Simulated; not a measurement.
# C3H7B: single points with varied inputs

How do the results and run time of C3H7B respond when the settings are drawn wide?

Computed with an electronic-structure code, Gaussian basis. Level: the settings change from run to run.

## Step 1: The relaxed structure

An earlier PBE0-D4 in a triple-zeta def2 set relaxation fixed the geometry.

11 atoms, charge 0, spin multiplicity 1.

Atoms are counted from 1 here; the program's logs count them from 0.

Bond lengths: B1–C2 1.525 Å, B1–H5 1.200 Å, B1–H6 1.198 Å, C2–C3 1.345 Å, C2–H7 1.090 Å, C3–C4 1.483 Å, C3–H8 1.090 Å, C4–H9 1.095 Å, C4–H10 1.091 Å, C4–H11 1.095 Å. Angles: C2–B1–H5 118.9°, C2–B1–H6 122.1°, H5–B1–H6 119.1°, B1–C2–C3 120.7°, B1–C2–H7 122.0°, C3–C2–H7 117.3°, C2–C3–C4 126.3°, C2–C3–H8 117.7°, C4–C3–H8 116.0°, C3–C4–H9 110.4°, C3–C4–H10 112.0°, C3–C4–H11 110.5°, H9–C4–H10 108.9°, H9–C4–H11 106.1°, H10–C4–H11 108.9°.

## Step 2: B3LYP/6-31G*

Set apart from the defaults: atoms shaken by 0.08 Å, D3(BJ) dispersion.

Contents of in.yaml:

```yaml
crystal:
  periodic: [false, false, false]
  atoms:
    - {symbol: B, position_ang: [-0.597550, 1.949349, 0.406982]}
    - {symbol: C, position_ang: [-0.019406, 0.623709, 0.700364]}
    - {symbol: C, position_ang: [-0.026291, -0.243908, -0.342472]}
    - {symbol: C, position_ang: [0.346289, -1.685083, -0.373704]}
    - {symbol: H, position_ang: [-1.048336, 2.348236, -0.670104]}
    - {symbol: H, position_ang: [-0.494291, 2.877610, 1.396049]}
    - {symbol: H, position_ang: [0.498804, 0.430104, 1.470746]}
    - {symbol: H, position_ang: [-0.554410, 0.073196, -1.348514]}
    - {symbol: H, position_ang: [-0.339960, -2.498518, -0.627907]}
    - {symbol: H, position_ang: [1.057416, -1.938623, 0.460274]}
    - {symbol: H, position_ang: [1.154752, -1.810111, -1.146394]}
basis:
  gaussian: {orbitals: "6-31G*"}
hamiltonian: {xc: {name: B3LYP}, dispersion: d3bj}
output: {forces: true}
```

Command:

```console
$ dft run in.yaml --threads 2 --pin off --events-out ev --progress --plain --max-ram 4352MiB
```

The log of the run (excerpt; [...] marks lines left out):

```text
Functional definition: B3LYP
  name "B3LYP"
  cite "Stephens, Devlin, Chabalowski & Frisch, J. Phys. Chem. 98, 11623 (1994) doi:10.1021/j100096a001"
  cite "Becke, Phys. Rev. A 38, 3098 (1988) doi:10.1103/PhysRevA.38.3098"
  cite "Lee, Yang & Parr, Phys. Rev. B 37, 785 (1988) doi:10.1103/PhysRevB.37.785"
  cite "Vosko, Wilk & Nusair, Can. J. Phys. 58, 1200 (1980) doi:10.1139/p80-159"
[...]
797 factors; integrals over basis functions are off by at most 7.3e-4 eV
[...]
mean field -3899.41726542 eV, -143.3009413842 hartree, gradient 7.7e-5 eV, S^2 0.000000; 0 other end points of the search recorded, 0 dependent functions left out
[...]
reference -3899.41748020 eV, -143.3009492774 hartree; 15, 15 occupied and 59, 59 virtual orbitals, 797 factors
Total energy: -3899.73099294 eV, -143.3124706580 hartree
Atom 0 at    -0.597550     1.949349     0.406982 Å, force    -0.155784     4.018736     1.445051 eV/Å
Atom 1 at    -0.019406     0.623709     0.700364 Å, force    -2.756322     0.392995    -7.016127 eV/Å
Atom 2 at    -0.026291    -0.243908    -0.342472 Å, force    -2.600099    -0.541330    -1.989192 eV/Å
Atom 3 at     0.346289    -1.685083    -0.373704 Å, force     3.992016    -0.301730    -0.026345 eV/Å
Atom 4 at    -1.048336     2.348236    -0.670104 Å, force     0.180410    -0.567792     0.716966 eV/Å
Atom 5 at    -0.494291     2.877610     1.396049 Å, force    -0.430044    -1.525962    -1.786292 eV/Å
Atom 6 at     0.498804     0.430104     1.470746 Å, force     3.532977    -1.813019     6.306094 eV/Å
Atom 7 at    -0.554410     0.073196    -1.348514 Å, force     0.972215    -0.337099     2.068240 eV/Å
Atom 8 at    -0.339960    -2.498518    -0.627907 Å, force    -0.549564     0.502041     0.399495 eV/Å
Atom 9 at     1.057416    -1.938623     0.460274 Å, force    -1.410972    -0.105302     0.221478 eV/Å
Atom 10 at     1.154752    -1.810111    -1.146394 Å, force    -0.774833     0.278462    -0.339369 eV/Å
Dipole moment:     0.148774    -0.539269    -0.166798 e Å
```

Run time: 1.1 s. Hardware: 2 threads of Arm Neoverse V2, shared host.

Largest force 7.548 eV/Å, dipole 2.80 D.

## Step 3: SPW92/aug-cc-pVDZ

This run has atoms shaken by 0.03 Å, high accuracy, the search for lower states set to light.

Contents of in.yaml:

```yaml
crystal:
  periodic: [false, false, false]
  atoms:
    - {symbol: B, position_ang: [-0.588410, 2.075016, 0.422431]}
    - {symbol: C, position_ang: [0.055840, 0.592117, 0.593702]}
    - {symbol: C, position_ang: [-0.056654, -0.324725, -0.327358]}
    - {symbol: C, position_ang: [0.510873, -1.683963, -0.366727]}
    - {symbol: H, position_ang: [-1.076985, 2.282919, -0.623833]}
    - {symbol: H, position_ang: [-0.557790, 2.837863, 1.277361]}
    - {symbol: H, position_ang: [0.535420, 0.266320, 1.538050]}
    - {symbol: H, position_ang: [-0.524960, 0.050747, -1.338858]}
    - {symbol: H, position_ang: [-0.320587, -2.422419, -0.508180]}
    - {symbol: H, position_ang: [0.944058, -1.838950, 0.573328]}
    - {symbol: H, position_ang: [1.178536, -1.872106, -1.135152]}
basis:
  gaussian: {orbitals: aug-cc-pVDZ}
hamiltonian: {xc: {name: SPW92}}
accuracy: high
scf: {lower_state_search: light}
```

Same command.

The log of the run:

```text
Functional definition: SPW92
  name "SPW92"
  cite "Dirac, Proc. Camb. Phil. Soc. 26, 376 (1930) doi:10.1017/S0305004100016108"
  cite "Slater, Phys. Rev. 81, 385 (1951) doi:10.1103/PhysRev.81.385"
  cite "Perdew & Wang, Phys. Rev. B 45, 13244 (1992) doi:10.1103/PhysRevB.45.13244"
  exchange = slater_x
  correlation = pw_c
3036 factors; integrals over basis functions are off by at most 3.1e-9 eV
mean field evaluation 1: about -3845.5015 eV, gradient 7.6e1 eV
mean field evaluation 2: about -3806.1509 eV, gradient 1.3e2 eV
mean field evaluation 4: about -3860.2243 eV, gradient 1.8e1 eV
mean field evaluation 8: about -3861.0869 eV, gradient 8.6e-2 eV
mean field evaluation 16: about -3861.0834 eV, gradient 3.1e-5 eV
mean field -3861.08343111 eV, -141.8921989570 hartree, gradient 6.4e-8 eV, S^2 0.000000; 0 other end points of the search recorded, 0 dependent functions left out
reference -3861.08344364 eV, -141.8921994173 hartree; 15, 15 occupied and 140, 140 virtual orbitals, 3036 factors
Total energy: -3861.08344364 eV, -141.8921994173 hartree
```

Wall time 5.5 s (2 threads of Arm Neoverse V2, shared host); peak memory 0.6 GiB.

## Step 4: wB97X-V/cc-pVTZ

Set apart from the defaults: coordinates scaled by 1.05.

Contents of in.yaml:

```yaml
crystal:
  periodic: [false, false, false]
  atoms:
    - {symbol: B, position_ang: [-0.603176, 2.108742, 0.432605]}
    - {symbol: C, position_ang: [0.024636, 0.647544, 0.621255]}
    - {symbol: C, position_ang: [-0.055034, -0.310242, -0.412886]}
    - {symbol: C, position_ang: [0.506529, -1.762066, -0.369886]}
    - {symbol: H, position_ang: [-1.169905, 2.391601, -0.656273]}
    - {symbol: H, position_ang: [-0.547771, 2.980693, 1.336980]}
    - {symbol: H, position_ang: [0.551815, 0.333310, 1.587497]}
    - {symbol: H, position_ang: [-0.580564, -0.004257, -1.382446]}
    - {symbol: H, position_ang: [-0.337258, -2.524391, -0.541755]}
    - {symbol: H, position_ang: [1.017760, -1.994704, 0.628094]}
    - {symbol: H, position_ang: [1.261743, -1.926184, -1.221557]}
basis:
  gaussian: {orbitals: cc-pVTZ}
hamiltonian: {xc: {name: wB97X-V}}
```

Launched as before.

The log of the run (excerpt; [...] marks lines left out):

```text
Functional definition: wB97X-V
  name "wB97X-V"
  cite "Mardirossian & Head-Gordon, Phys. Chem. Chem. Phys. 16, 9904 (2014) doi:10.1039/C3CP54374A"
  cite "Becke, J. Chem. Phys. 107, 8554 (1997) doi:10.1063/1.475007"
  cite "Vydrov & Van Voorhis, J. Chem. Phys. 133, 244103 (2010) doi:10.1063/1.3521275"
[...]
      + integral(e_c_pw_opposite_spin*poly(b97_u_opposite, cos0, cos1)) + vv10(b, c)
1124 factors; their error is unknown
303 factors; integrals over basis functions are off by at most 1.7e-5 eV
[...]
mean field -3900.13047092 eV, -143.3271512030 hartree, gradient 1.3e-5 eV, S^2 0.000000; 0 other end points of the search recorded, 0 dependent functions left out
reference -3900.13046879 eV, -143.3271511246 hartree; 15, 15 occupied and 203, 203 virtual orbitals, 1124 factors
Total energy: -3900.13046879 eV, -143.3271511246 hartree
```

Wall time 7 s (2 threads of Arm Neoverse V2, shared host).

## Step 5: RPBE/def2-mTZVPP

This run has D3(BJ) with three-body dispersion.

Contents of in.yaml:

```yaml
crystal:
  periodic: [false, false, false]
  atoms:
    - {symbol: B, position_ang: [-0.574453, 2.008326, 0.412005]}
    - {symbol: C, position_ang: [0.023463, 0.616708, 0.591671]}
    - {symbol: C, position_ang: [-0.052413, -0.295468, -0.393225]}
    - {symbol: C, position_ang: [0.482408, -1.678158, -0.352272]}
    - {symbol: H, position_ang: [-1.114195, 2.277715, -0.625022]}
    - {symbol: H, position_ang: [-0.521687, 2.838755, 1.273315]}
    - {symbol: H, position_ang: [0.525538, 0.317438, 1.511902]}
    - {symbol: H, position_ang: [-0.552918, -0.004054, -1.316615]}
    - {symbol: H, position_ang: [-0.321198, -2.404182, -0.515957]}
    - {symbol: H, position_ang: [0.969295, -1.899718, 0.598185]}
    - {symbol: H, position_ang: [1.201660, -1.834461, -1.163388]}
basis:
  gaussian: {orbitals: def2-mTZVPP}
hamiltonian: {xc: {name: RPBE}, dispersion: d3bjatm}
output: {forces: true}
```

The command is unchanged.

The log of the run (excerpt; [...] marks lines left out):

```text
Functional definition: RPBE
  name "RPBE"
  cite "Hammer, Hansen & Nørskov, Phys. Rev. B 59, 7413 (1999) doi:10.1103/PhysRevB.59.7413"
  cite "Perdew, Burke & Ernzerhof, Phys. Rev. Lett. 77, 3865 (1996) doi:10.1103/PhysRevLett.77.3865"
[...]
1132 factors; their error is unknown
[...]
mean field -3902.09057827 eV, -143.3991838194 hartree, gradient 9.4e-6 eV, S^2 0.000000; 0 other end points of the search recorded, 0 dependent functions left out
[...]
reference -3902.09062296 eV, -143.3991854619 hartree; 15, 15 occupied and 96, 96 virtual orbitals, 1132 factors
Total energy: -3903.03971732 eV, -143.4340640361 hartree
Atom 0 at    -0.574453     2.008326     0.412005 Å, force    -0.032834     0.097293     0.008396 eV/Å
Atom 1 at     0.023463     0.616708     0.591671 Å, force     0.004984     0.429345     0.391045 eV/Å
Atom 2 at    -0.052413    -0.295468    -0.393225 Å, force    -0.053793    -0.284035    -0.377809 eV/Å
Atom 3 at     0.482408    -1.678158    -0.352272 Å, force     0.034064    -0.067413     0.020248 eV/Å
Atom 4 at    -1.114195     2.277715    -0.625022 Å, force    -0.065645     0.026565    -0.131272 eV/Å
Atom 5 at    -0.521687     2.838755     1.273315 Å, force     0.011637     0.101605     0.117127 eV/Å
Atom 6 at     0.525538     0.317438     1.511902 Å, force     0.119775    -0.066856     0.223646 eV/Å
Atom 7 at    -0.552918    -0.004054    -1.316615 Å, force    -0.118278     0.055926    -0.229582 eV/Å
Atom 8 at    -0.321198    -2.404182    -0.515957 Å, force    -0.197238    -0.190711    -0.050303 eV/Å
Atom 9 at     0.969295    -1.899718     0.598185 Å, force     0.120127    -0.051160     0.237790 eV/Å
Atom 10 at     1.201660    -1.834461    -1.163388 Å, force     0.177200    -0.050558    -0.209287 eV/Å
Dipole moment:     0.120466    -0.456695    -0.119171 e Å
```

Wall time 1.3 s (2 threads of Arm Neoverse V2, shared host).

Largest force 0.581 eV/Å, dipole 2.34 D.

## Step 6: wB97X-V/cc-pVDZ

Set apart from the defaults: coordinates scaled by 1.12, high accuracy.

Contents of in.yaml:

```yaml
crystal:
  periodic: [false, false, false]
  atoms:
    - {symbol: B, position_ang: [-0.643387, 2.249325, 0.461445]}
    - {symbol: C, position_ang: [0.026278, 0.690713, 0.662672]}
    - {symbol: C, position_ang: [-0.058703, -0.330924, -0.440412]}
    - {symbol: C, position_ang: [0.540297, -1.879537, -0.394545]}
    - {symbol: H, position_ang: [-1.247898, 2.551041, -0.700025]}
    - {symbol: H, position_ang: [-0.584289, 3.179405, 1.426112]}
    - {symbol: H, position_ang: [0.588603, 0.355530, 1.693330]}
    - {symbol: H, position_ang: [-0.619268, -0.004540, -1.474609]}
    - {symbol: H, position_ang: [-0.359741, -2.692683, -0.577872]}
    - {symbol: H, position_ang: [1.085610, -2.127684, 0.669967]}
    - {symbol: H, position_ang: [1.345859, -2.054596, -1.302994]}
basis:
  gaussian: {orbitals: cc-pVDZ}
hamiltonian: {xc: {name: wB97X-V}}
accuracy: high
output: {forces: true}
```

Launched as before.

The log of the run (excerpt; [...] marks lines left out):

```text
Functional definition: wB97X-V
  name "wB97X-V"
  cite "Mardirossian & Head-Gordon, Phys. Chem. Chem. Phys. 16, 9904 (2014) doi:10.1039/C3CP54374A"
  cite "Becke, J. Chem. Phys. 107, 8554 (1997) doi:10.1063/1.475007"
  cite "Vydrov & Van Voorhis, J. Chem. Phys. 133, 244103 (2010) doi:10.1063/1.3521275"
[...]
      + integral(e_c_pw_opposite_spin*poly(b97_u_opposite, cos0, cos1)) + vv10(b, c)
2218 factors; integrals over basis functions are off by at most 3.2e-9 eV
439 factors; integrals over basis functions are off by at most 2.4e-9 eV
[...]
mean field -3896.89641395 eV, -143.2083018013 hartree, gradient 8.9e-8 eV, S^2 0.000000; 0 other end points of the search recorded, 0 dependent functions left out
[...]
reference -3896.89641376 eV, -143.2083017944 hartree; 15, 15 occupied and 76, 76 virtual orbitals, 2218 factors
Total energy: -3896.89641376 eV, -143.2083017944 hartree
[...]
Atom 1 at     0.026278     0.690713     0.662672 Å, force    -0.159405    -2.177906    -2.296129 eV/Å
Atom 2 at    -0.058703    -0.330924    -0.440412 Å, force     0.134995     1.957260     2.049368 eV/Å
Atom 3 at     0.540297    -1.879537    -0.394545 Å, force    -0.081315     0.081579    -0.117691 eV/Å
Atom 4 at    -1.247898     2.551041    -0.700025 Å, force     1.070242    -0.582220     2.013900 eV/Å
Atom 5 at    -0.584289     3.179405     1.426112 Å, force    -0.054135    -1.717480    -1.651905 eV/Å
Atom 6 at     0.588603     0.355530     1.693330 Å, force    -1.412215     0.782384    -2.640620 eV/Å
Atom 7 at    -0.619268    -0.004540    -1.474609 Å, force     1.424779    -0.825749     2.632176 eV/Å
Atom 8 at    -0.359741    -2.692683    -0.577872 Å, force     2.130736     2.102839     0.495879 eV/Å
Atom 9 at     1.085610    -2.127684     0.669967 Å, force    -1.383701     0.729405    -2.613537 eV/Å
Atom 10 at     1.345859    -2.054596    -1.302994 Å, force    -1.967899     0.569633     2.238639 eV/Å
Dipole moment:     0.081301    -0.331244    -0.100700 e Å
```

It took 24 s on 2 threads of Arm Neoverse V2, shared host.

Largest force 3.169 eV/Å, dipole 1.71 D.

## Step 7: rPW86-PBE/aug-pcseg-2

Set apart from the defaults: multiplicity 3.

Contents of in.yaml:

```yaml
crystal:
  periodic: [false, false, false]
  atoms:
    - {symbol: B, position_ang: [-0.574453, 2.008326, 0.412005]}
    - {symbol: C, position_ang: [0.023463, 0.616708, 0.591671]}
    - {symbol: C, position_ang: [-0.052413, -0.295468, -0.393225]}
    - {symbol: C, position_ang: [0.482408, -1.678158, -0.352272]}
    - {symbol: H, position_ang: [-1.114195, 2.277715, -0.625022]}
    - {symbol: H, position_ang: [-0.521687, 2.838755, 1.273315]}
    - {symbol: H, position_ang: [0.525538, 0.317438, 1.511902]}
    - {symbol: H, position_ang: [-0.552918, -0.004054, -1.316615]}
    - {symbol: H, position_ang: [-0.321198, -2.404182, -0.515957]}
    - {symbol: H, position_ang: [0.969295, -1.899718, 0.598185]}
    - {symbol: H, position_ang: [1.201660, -1.834461, -1.163388]}
basis:
  gaussian: {orbitals: aug-pcseg-2}
magnetization: {spin_polarized: true, initial_magnetization: 2}
hamiltonian: {xc: {name: rPW86-PBE}}
output: {forces: true}
```

The command is unchanged.

The log of the run (excerpt; [...] marks lines left out):

```text
Functional definition: rPW86-PBE
  name "rPW86-PBE"
  cite "Murray, Lee & Langreth, J. Chem. Theory Comput. 5, 2754 (2009) doi:10.1021/ct900365q"
  cite "Perdew, Burke & Ernzerhof, Phys. Rev. Lett. 77, 3865 (1996) doi:10.1103/PhysRevLett.77.3865"
  parent pbe
[...]
1235 factors; their error is unknown
[...]
mean field -3908.01909863 eV, -143.6170529241 hartree, gradient 2.8e-5 eV, S^2 2.005728; 4 other end points of the search recorded, 0 dependent functions left out
[...]
reference -3908.01927781 eV, -143.6170595090 hartree; 16, 14 occupied and 329, 331 virtual orbitals, 1235 factors
Total energy: -3908.01927781 eV, -143.6170595090 hartree
Atom 0 at    -0.574453     2.008326     0.412005 Å, force    -0.077188     0.838003     0.557967 eV/Å
Atom 1 at     0.023463     0.616708     0.591671 Å, force     0.106242     4.454345     4.193573 eV/Å
Atom 2 at    -0.052413    -0.295468    -0.393225 Å, force    -0.175448    -5.056199    -4.882056 eV/Å
Atom 3 at     0.482408    -1.678158    -0.352272 Å, force    -0.079785     0.473370     0.226719 eV/Å
Atom 4 at    -1.114195     2.277715    -0.625022 Å, force     0.006881    -0.060024    -0.039617 eV/Å
Atom 5 at    -0.521687     2.838755     1.273315 Å, force     0.035707    -0.065566     0.027787 eV/Å
Atom 6 at     0.525538     0.317438     1.511902 Å, force     0.051776     0.042924     0.155228 eV/Å
Atom 7 at    -0.552918    -0.004054    -1.316615 Å, force     0.002893    -0.053479    -0.040571 eV/Å
Atom 8 at    -0.321198    -2.404182    -0.515957 Å, force    -0.100867    -0.292417    -0.091553 eV/Å
Atom 9 at     0.969295    -1.899718     0.598185 Å, force     0.071930    -0.085873     0.093915 eV/Å
Atom 10 at     1.201660    -1.834461    -1.163388 Å, force     0.157859    -0.195084    -0.201392 eV/Å
Dipole moment:     0.227736    -0.722408    -0.101023 e Å
```

It took 34 s on 2 threads of Arm Neoverse V2, shared host; peak memory 0.69 GiB.

Largest force 7.031 eV/Å, dipole 3.67 D, ⟨S²⟩ 2.006.

## Step 8: PBE0/x2c-TZVPPall

Options: high accuracy.

in.yaml: that of step 7 with these lines changed.

```diff
@@ -15,5 +15,5 @@
 basis:
-  gaussian: {orbitals: aug-pcseg-2}
-magnetization: {spin_polarized: true, initial_magnetization: 2}
-hamiltonian: {xc: {name: rPW86-PBE}}
+  gaussian: {orbitals: x2c-TZVPPall}
+hamiltonian: {xc: {name: PBE0}}
+accuracy: high
 output: {forces: true}
```

Launched as before.

The log of the run (excerpt; [...] marks lines left out):

```text
Functional definition: PBE0
  name "PBE0"
  cite "Adamo & Barone, J. Chem. Phys. 110, 6158 (1999) doi:10.1063/1.478522"
  cite "Perdew, Burke & Ernzerhof, Phys. Rev. Lett. 77, 3865 (1996) doi:10.1103/PhysRevLett.77.3865"
  parent pbe
[...]
3956 factors; integrals over basis functions are off by at most 2.6e-8 eV
[...]
mean field -3898.21380904 eV, -143.2567151781 hartree, gradient 8.2e-8 eV, S^2 0.000000; 0 other end points of the search recorded, 0 dependent functions left out
[...]
reference -3898.21381222 eV, -143.2567152947 hartree; 15, 15 occupied and 207, 207 virtual orbitals, 3956 factors
Total energy: -3898.21381222 eV, -143.2567152947 hartree
Relativity: scalar
Atom 0 at    -0.574453     2.008326     0.412005 Å, force    -0.005723     0.015810     0.000378 eV/Å
Atom 1 at     0.023463     0.616708     0.591671 Å, force     0.006628    -0.001102     0.014820 eV/Å
Atom 2 at    -0.052413    -0.295468    -0.393225 Å, force    -0.009294     0.006539    -0.015736 eV/Å
Atom 3 at     0.482408    -1.678158    -0.352272 Å, force     0.008498    -0.025845    -0.003139 eV/Å
Atom 4 at    -1.114195     2.277715    -0.625022 Å, force     0.007431    -0.001795     0.016309 eV/Å
Atom 5 at    -0.521687     2.838755     1.273315 Å, force    -0.001543    -0.011210    -0.014135 eV/Å
Atom 6 at     0.525538     0.317438     1.511902 Å, force    -0.011464     0.006115    -0.021529 eV/Å
Atom 7 at    -0.552918    -0.004054    -1.316615 Å, force     0.012435    -0.006209     0.023914 eV/Å
Atom 8 at    -0.321198    -2.404182    -0.515957 Å, force     0.021343     0.014283     0.002961 eV/Å
Atom 9 at     0.969295    -1.899718     0.598185 Å, force    -0.011276     0.003428    -0.023377 eV/Å
Atom 10 at     1.201660    -1.834461    -1.163388 Å, force    -0.017034    -0.000015     0.019535 eV/Å
Dipole moment:     0.111999    -0.427563    -0.113447 e Å
```

Run time: 21 s. Hardware: 2 threads of Arm Neoverse V2, shared host; peak memory 1.3 GiB.

Largest force 0.028 eV/Å, dipole 2.19 D.

(Continued in part 2 of 2.)
